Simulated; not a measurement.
**BP (F-43m): comparison of functionals at one structure from a Python script**

How far apart do the functionals lie for BP (F-43m) at one structure? A script is to give a comparison of functionals at one structure; the system is BP (F-43m).

All numbers are computed with an electronic-structure code through its Python package. The levels of theory stand in the script.

### Step 1. The structure

The structure is cubic, space group F-43m (No. 216). The conventional cell has a = 4.538 Å, b = 4.538 Å, c = 4.538 Å, α = 90.00°, β = 90.00°, γ = 90.00°. B (site symmetry -43m) is surrounded by 4 P at 1.97 Å. P (site symmetry -43m) has 4 B at 1.97 Å as nearest neighbours.

No structure file is read: the coordinates are typed or built in the script.

### Step 2. The script

xc_bp.py

```python
"""Functional comparison for BP (totals differ with the potentials too)."""

import warnings

import dft

warnings.simplefilter("ignore", dft.DeckWarning)

crystal = (
    dft.Lattice.fcc(4.538)
    .space_group(216)
    .atom("B", [0.0, 0.0, 0.0])
    .atom("P", [0.25, 0.25, 0.75])
    .primitive()
)

setup = crystal.calculation()
setup = setup.occupations("fixed")
setup = setup.kpoints(8, 8, 8)
setup = setup.pseudopotentials("paw")
setup = setup.stress()

rows = []
for value in ["lda", "pbe", "r2scan", "rpbe", "revpbe"]:
    r = setup.functional(value).run(threads=1, backend="cpu").report
    rows.append((value, r["free_energy_ev"] / len(r["lattice"]["sites"]), r["n_iterations"], sum(r["stress_gpa"][i][i] for i in range(3)) / 3, r["n_kpoints"]))

print("  functional   F/atom (eV)    iterations       P (GPa)      k-points")
for row in rows:
    print(f"{str(row[0]):>12s}  {row[1]:12.5f}  {row[2]:12d}  {row[3]:12.3f}  {row[4]:12d}")
```

### Step 3. The input behind the calls

The package turns the script's settings into the engine's input (first run):

```yaml
crystal:
  lattice:
    bravais: fcc
    a: 4.538
  space_group: 216
  atoms:
    - { symbol: B, position: [0.0, 0.0, 0.0] }
    - { symbol: P, position: [0.25, 0.25, 0.75] }
  reduce_to_primitive: true
kpoints:
  mp_grid:
    grid: [8, 8, 8]
hamiltonian:
  xc: lda
  pseudopotentials:
    kind: paw
scf:
  occupations:
    method: fixed
output:
  stress: true
```

### Step 4. The run

The run is started by

```
python xc_bp.py
```

What it wrote:

```text
  functional   F/atom (eV)    iterations       P (GPa)      k-points
         lda    -438.31181             6        -5.211            29
         pbe    -456.22229             6         1.148            29
      r2scan    -458.34265             6        -0.150            29
        rpbe    -458.37373             6         3.981            29
      revpbe    -457.77351             6         3.300            29
```

Run time: 5.1 s. Hardware: 1 thread of Arm Neoverse V2, shared host; peak memory 0.38 GiB.

### Step 5. Inputs of later runs

The engine's inputs for some of the other runs:

Run 2, against run 1:

```diff
@@ -14 +14 @@
-  xc: lda
+  xc: pbe
```

Run 3, against run 1:

```diff
@@ -14 +14 @@
-  xc: lda
+  xc: r2scan
```

Run 4, against run 1:

```diff
@@ -14 +14 @@
-  xc: lda
+  xc: rpbe
```

### Step 6. The engine's runs

One row for each of the 5 runs:

```
run  functional  energy (eV/atom)  pressure (GPa)  gap on the mesh (eV)  SCF cycles  CPU time (s)
  1         lda         -438.3118           -5.21                  1.22           6          0.67
  2         pbe         -456.2223            1.15                  1.27           6          0.71
  3      r2scan         -458.3426           -0.15                  1.45           6           1.5
  4        rpbe         -458.3737            3.98                  1.30           6           0.7
  5      revpbe         -457.7735            3.30                  1.29           6          0.71
```

Totals under unlike functionals or potentials can't be compared directly.

### Step 7. Results

```
             quantity                           value
        runs compared                               5
pressure at this cell    -5.2 (lda) to 4.0 GPa (rpbe)
      gap on the mesh  1.22 (lda) to 1.45 eV (r2scan)
```

What this shows: From lowest to highest: LDA (-5.2 GPa), r2SCAN (-0.1 GPa), PBE (1.1 GPa), revPBE (3.3 GPa) and RPBE (4.0 GPa). At a fixed cell a lower pressure usually means a smaller equilibrium volume, so LDA prefers the smallest cell and RPBE the largest. Gaps by band count in the reports: LDA 1.22 eV, PBE 1.27 eV, r2SCAN 1.45 eV, RPBE 1.30 eV and revPBE 1.29 eV. Notes:
- Pressure is positive in compression.
- Total energies of different functionals can't be compared; pressures, moments and gaps at this one structure can.
